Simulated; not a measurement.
# YAlPt: a trial structure relaxed

Aim: relax YAlPt from this start, structure listed in a database for this formula (Pnma, No. 62), and see where it ends.

Program: an electronic-structure code. Level of theory: DFT PBE, scalar-relativistic, plane waves, PAW. These are calculated values, not measurements.

### Step 1. The system as given

Symmetry: Pnma, No. 62, orthorhombic system. Conventional cell: a = 6.927 Å, b = 4.412 Å, c = 7.697 Å, α = 90.00°, β = 90.00°, γ = 90.00°. Around Y (site symmetry m) lie 5 Pt at 2.87 to 3.08 Å and 6 Al at 3.06 to 3.29 Å. Al (site symmetry m) is surrounded by 4 Pt at 2.60 to 2.66 Å. 

As a file:

```cif
data_structure
_symmetry_space_group_name_H-M 'Pnma'
_symmetry_Int_Tables_number 62
_cell_length_a 6.9269
_cell_length_b 4.4122
_cell_length_c 7.6967
_cell_angle_alpha 90.000
_cell_angle_beta 90.000
_cell_angle_gamma 90.000
_cell_volume 235.23
loop_
_atom_site_label
_atom_site_type_symbol
_atom_site_symmetry_multiplicity
_atom_site_Wyckoff_symbol
_atom_site_fract_x
_atom_site_fract_y
_atom_site_fract_z
_atom_site_occupancy
Y1 Y 4 c 0.02565 0.25000 0.68331 1
Al1 Al 4 c 0.14696 0.25000 0.06569 1
Pt1 Pt 4 c 0.27590 0.25000 0.38572 1
```

### Step 2. Probe: one point at the start

Input file input.yaml:

```yaml
crystal:
  lattice:
    - [6.92693092, 0.0, 0.0]
    - [0.0, 4.41219268, 0.0]
    - [0.0, 0.0, 7.69669675]
  atoms:
    - { symbol: "Y", position: [0.02565486, 0.25, 0.68330774] }
    - { symbol: "Y", position: [0.52565486, 0.25, 0.81669226] }
    - { symbol: "Y", position: [0.97434514, 0.75, 0.31669226] }
    - { symbol: "Y", position: [0.47434514, 0.75, 0.18330774] }
    - { symbol: Al, position: [0.14696234, 0.25, 0.06568916] }
    - { symbol: Al, position: [0.64696234, 0.25, 0.43431084] }
    - { symbol: Al, position: [0.85303766, 0.75, 0.93431084] }
    - { symbol: Al, position: [0.35303766, 0.75, 0.56568916] }
    - { symbol: Pt, position: [0.27590116, 0.25, 0.38572469] }
    - { symbol: Pt, position: [0.77590116, 0.25, 0.11427531] }
    - { symbol: Pt, position: [0.72409884, 0.75, 0.61427531] }
    - { symbol: Pt, position: [0.22409884, 0.75, 0.88572469] }
basis:
  ecutwfc: 420
kpoints:
  mp_grid: { grid: [4, 4, 4] }
hamiltonian:
  xc: pbe
scf:
  occupations: { method: gaussian, width: 0.1 }
  lower_state_search: "off"
output:
  forces: true
  stress: true
  eigenvalues: true
```

On the command line:

```sh
dft run input.yaml --threads 1 --pin off --max-ram 2560MiB --backend cpu --events-out ev --progress --plain --runs-dir out
```

The log of the run, cut to the lines that bear on the results:

```text
[...]
SCF converged after 7 iterations
Free energy (F): -67650.654251 eV
[...]
E sigma→0 (E₀):  -67650.634482 eV
Entropy (-TS):   -0.039538 eV (-3.295 meV/atom)
Fermi energy:    13.570027 eV
[...]
--- Forces (eV/Å), atoms counted from 1 ---
  atom   1  Y      0.03602681     0.00000000    -0.06757342
  atom   2  Y      0.03602681     0.00000000     0.06757342
  atom   3  Y     -0.03602681     0.00000000     0.06757342
  atom   4  Y     -0.03602681     0.00000000    -0.06757342
  atom   5  Al     0.05087476    -0.00000000    -0.02724289
  atom   6  Al     0.05087476     0.00000000     0.02724289
  atom   7  Al    -0.05087476     0.00000000     0.02724289
  atom   8  Al    -0.05087476    -0.00000000    -0.02724289
[...]
--- Stress (GPa, compression-positive) ---
        0.846730       0.000000      -0.000000
        0.000000       1.762912      -0.000000
       -0.000000      -0.000000       1.656456
  P = ⅓ Tr σ = 1.4220 GPa (14.220 kbar)
--- Band table (eV; the first three rows and the last of 27) ---
[...]
```

It took 14 s on 1 thread of Intel Xeon 6975P-C (Granite Rapids), shared host; peak memory 0.73 GiB.

The probe gives pressure 1.4 GPa, largest force 0.09 eV/Å, gap on this mesh none (metal). By this gap the next run takes a mesh of 6×8×6.

[end of part 1 of 3]
